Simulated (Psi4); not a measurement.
**TPSS/def2-TZVP (core potential) run of PbO (SMILES [O][Pb])**

Aim: the vertical ionisation energy of PbO at TPSS/def2-TZVP (core potential), from 2 runs. 

The calculation is run with Psi4 1.11.

5 further runs of the same task are left out: 4 that didn't finish, 1 set aside as unsound or not needed.

**What is known from experiment.**

The most precise values concern the v = 5 level of the excited C′ state of ²⁰⁸PbO. Double-resonance laser spectroscopy of the a–C′ band, on isotopically enriched vapour at 973 K, gives a rotational constant B₅ = 0.2395 ± 0.0003 cm⁻¹ [1]. Vibrational averaging puts B₅ below the equilibrium constant of C′. The vibrational energy is G(5) = 2625.1 ± 0.1 cm⁻¹, taking Te = 24947 cm⁻¹ from earlier work [1]; a revised Te would shift G(5) equally in the opposite sense.

Four other states were seen in emission to the ground state X from flames of lead vapour and ozone at 500–600 K [2]. The a–X (0,0) band lies at 15912 cm⁻¹ from a fit to band heads, and the B–X (0,0) head was observed at 22178 cm⁻¹ [2]. The terms linear in v′ are 478.4 cm⁻¹ for a and 502.0 cm⁻¹ for B, with quadratic terms of −2.5 and −3.8 cm⁻¹ [2]. The authors regard earlier literature constants for a, A and B as better determined than their own [2]. Minimum-to-minimum energies lie above the (0,0) positions by roughly 0.01–0.02 eV, since X has the larger zero-point energy.

For A, the part of the emission that follows laser excitation of the ozone gives a (0,0) head at 19708 cm⁻¹ and a linear term of 441.9 cm⁻¹, under a tentative assignment [2]. Individual heads depart from the A and b fits by up to several tens of cm⁻¹ [2].

The b state has a linear term of 441.0 cm⁻¹ and a head at 16297 cm⁻¹ assigned as (0,0) [2]. This assignment is tentative: the numbering rests on band positions without isotope shifts and could be off by a whole vibrational quantum.

Sources

[1] "Preparation and detection of states with simultaneous spin alignment and molecular orientation in PbO" (2008, arXiv:0807.4851)
[2] "A Study of the Chemiluminescence of the Pb + O3 Reactions" (1976, doi:10.6028/jres.080A.018)

This is context; the session makes no direct comparison.

### 1 Starting point

PbO has 2 atoms, charge 0, and is taken as a singlet. As SMILES, `[O][Pb]`. Geometry: the measured bond length.

Bond lengths: O1–Pb2 1.922 Å.

### 2 The energy at TPSS/def2-TZVP (core potential)

File input.inp:

```
memory 1600 MB

molecule {
  0 1
  O
  Pb 1 r2

  r2 = 1.921813
  units angstrom
  symmetry c1
}

set {
  basis                def2-TZVP
  puream               true
  e_convergence        1e-09
  d_convergence        1e-08
  scf_type             pk
  dft_radial_points    99
  dft_spherical_points 590
}

energy_value, wavefunction = energy("tpss", return_wfn=True)
oeprop(wavefunction, "WIBERG_LOWDIN_INDICES", "MAYER_INDICES", "DIPOLE")
```

Command:

```bash
$ psi4 input.inp input.out -n 1
```

input.out:

```text
[...]
    !!!  WARNING: ECP capability is in beta. Please check occupations closely.  !!!
[...]
  Running in c1 symmetry.
[...]
  Nuclear repulsion =   48.462149583710804
[...]
  Multiplicity = 1
[...]
  Nalpha       = 15
  Nbeta        = 15
[...]
    Number of basis functions: 81
[...]
 WARNING: Atomic UHF is not converging! Try casting from a smaller basis or call Rob at CCMST.
   -------------------------
[...]
   @RKS iter   1:  -267.50675951262770   -9.16137e-01   1.41258e-02 ADIIS/DIIS
[...]
   @RKS iter  13:  -268.07374283505908   -1.34150e-11   6.79680e-09 DIIS
[...]
    Orbital Energies [Eh]
    ---------------------
    Doubly Occupied:
       1A    -18.840891     2A     -5.353413     3A     -3.223310
       4A     -3.223310     5A     -3.210058     6A     -0.853076
       7A     -0.793151     8A     -0.793151     9A     -0.781857
      10A     -0.781857    11A     -0.724998    12A     -0.434838
      13A     -0.227128    14A     -0.227128    15A     -0.224606
[...]
  @RKS Final Energy:  -268.07374283505908
   => Energetics <=
    Nuclear Repulsion Energy =             48.4621495837108043
    One-Electron Energy =                -536.9522571260263248
    Two-Electron Energy =                 244.9624557571069943
    DFT Exchange-Correlation Energy =     -24.5460910498505811
    Empirical Dispersion Energy =           0.0000000000000000
    VV10 Nonlocal Energy =                  0.0000000000000000
    Total Energy =                       -268.0737428350590790
[...]
 Multipole Moments:
 ------------------------------------------------------------------------------------
     Multipole            Electronic (a.u.)      Nuclear  (a.u.)        Total (a.u.)
 ------------------------------------------------------------------------------------
 L = 1.  Multiply by 2.5417464519 to convert [e a0] to [Debye]
 Dipole X            :         -0.0000000            0.0000000           -0.0000000
 Dipole Y            :          0.0000000            0.0000000            0.0000000
 Dipole Z            :         22.9797428          -21.2728729            1.7068699
 Magnitude           :                                                    1.7068699
[...]
```

Run time: 27 s. Hardware: 1 thread of Intel Xeon at 2.50GHz (Skylake/Cascade Lake), shared host; peak memory 0.85 GiB.

### 3 The doublet cation: energy and gradient at UTPSS/def2-TZVP (core potential)

File job.dat:

```
memory 1600 mb

molecule geom {
  1 2
  O      0.000000     0.000000     0.000000
  Pb     0.000000     0.000000     1.921813
  symmetry c1
  no_reorient
  no_com
}

set basis def2-TZVP
set reference uks
set puream true
set e_convergence 1e-09
set d_convergence 1e-08
set scf_type pk
set dft_radial_points 99
set dft_spherical_points 590
set maxiter 100

E = gradient("tpss")
print_variables()
```

Command:

```bash
$ psi4 -i job.dat -o job.out -n 1
```

job.out:

```text
[...]
    !!!  WARNING: ECP capability is in beta. Please check occupations closely.  !!!
[...]
  Running in c1 symmetry.
[...]
  Nuclear repulsion =   48.462149583710797
[...]
  Multiplicity = 2
[...]
  Nalpha       = 15
  Nbeta        = 14
[...]
    Number of basis functions: 81
[...]
 WARNING: Atomic UHF is not converging! Try casting from a smaller basis or call Rob at CCMST.
   -------------------------
[...]
   @UKS iter   1:  -267.49458817079915   -9.35766e-01   9.37765e-03 DIIS/ADIIS
[...]
   @UKS iter  17:  -267.72979693216331   -1.42109e-12   3.17145e-09 DIIS
[...]
   @S^2 Observed:                7.573070617E-01
[...]
    Orbital Energies [Eh]
    ---------------------
    Alpha Occupied:
       1A    -19.162929     2A     -5.651422     3A     -3.518404
       4A     -3.518404     5A     -3.514924     6A     -1.170717
       7A     -1.084069     8A     -1.084069     9A     -1.082010
      10A     -1.082010    11A     -1.033404    12A     -0.727448
      13A     -0.557435    14A     -0.514021    15A     -0.514021
    Alpha Virtual:
      16A     -0.346722    17A     -0.346722    18A     -0.242925
      19A     -0.072450    20A     -0.072450    21A     -0.069026
      22A     -0.042448    23A     -0.042448    24A     -0.031204
      25A     -0.010719    26A     -0.010719    27A      0.015827
[...]
  @UKS Final Energy:  -267.72979693216331
   => Energetics <=
    Nuclear Repulsion Energy =             48.4621495837107972
    One-Electron Energy =                -528.0909679162266457
    Two-Electron Energy =                 236.1989316486691166
    DFT Exchange-Correlation Energy =     -24.2999102483165856
    Empirical Dispersion Energy =           0.0000000000000000
    VV10 Nonlocal Energy =                  0.0000000000000000
    Total Energy =                       -267.7297969321633104
[...]
 Multipole Moments:
 ------------------------------------------------------------------------------------
     Multipole            Electronic (a.u.)      Nuclear  (a.u.)        Total (a.u.)
 ------------------------------------------------------------------------------------
 L = 1.  Multiply by 2.5417464519 to convert [e a0] to [Debye]
 Dipole X            :          0.0000001            0.0000000            0.0000001
 Dipole Y            :          0.0000003            0.0000000            0.0000003
 Dipole Z            :        -75.3404909           79.8974052            4.5569143
 Magnitude           :                                                    4.5569143
[...]
  -Total Gradient:
     Atom            X                  Y                   Z
    ------   -----------------  -----------------  -----------------
       1        0.000000003140    -0.000000005267     0.016712826686
       2       -0.000000003154     0.000000005272    -0.016686186513
[...]
```

Wall time 63 s (1 thread of Intel Xeon at 2.50GHz (Skylake/Cascade Lake), shared host); peak memory 0.86 GiB.

### 4 Summary of results

At TPSS/def2-TZVP (core potential):

```
                                          quantity          value
                         singlet PbO: total energy  -268.07374 Eh
                        singlet PbO: dipole moment         4.34 D
                          singlet PbO: HOMO energy       -6.11 eV
                          singlet PbO: LUMO energy       -2.76 eV
                        singlet PbO: HOMO–LUMO gap        3.35 eV
                      doublet cation: total energy  -267.72980 Eh
doublet cation: HOMO energy (highest over α and β)      -13.50 eV
 doublet cation: LUMO energy (lowest over α and β)      -12.62 eV
                              doublet cation: ⟨S²⟩          0.757
          doublet cation: largest force on an atom     0.859 eV/Å
vertical ionisation energy (to the doublet cation)       9.359 eV
```

In words: The vertical ionisation energy comes to 9.36 eV (903 kJ/mol). The negative HOMO energy of the first species, 6.11 eV, lies 3.25 eV below that difference.
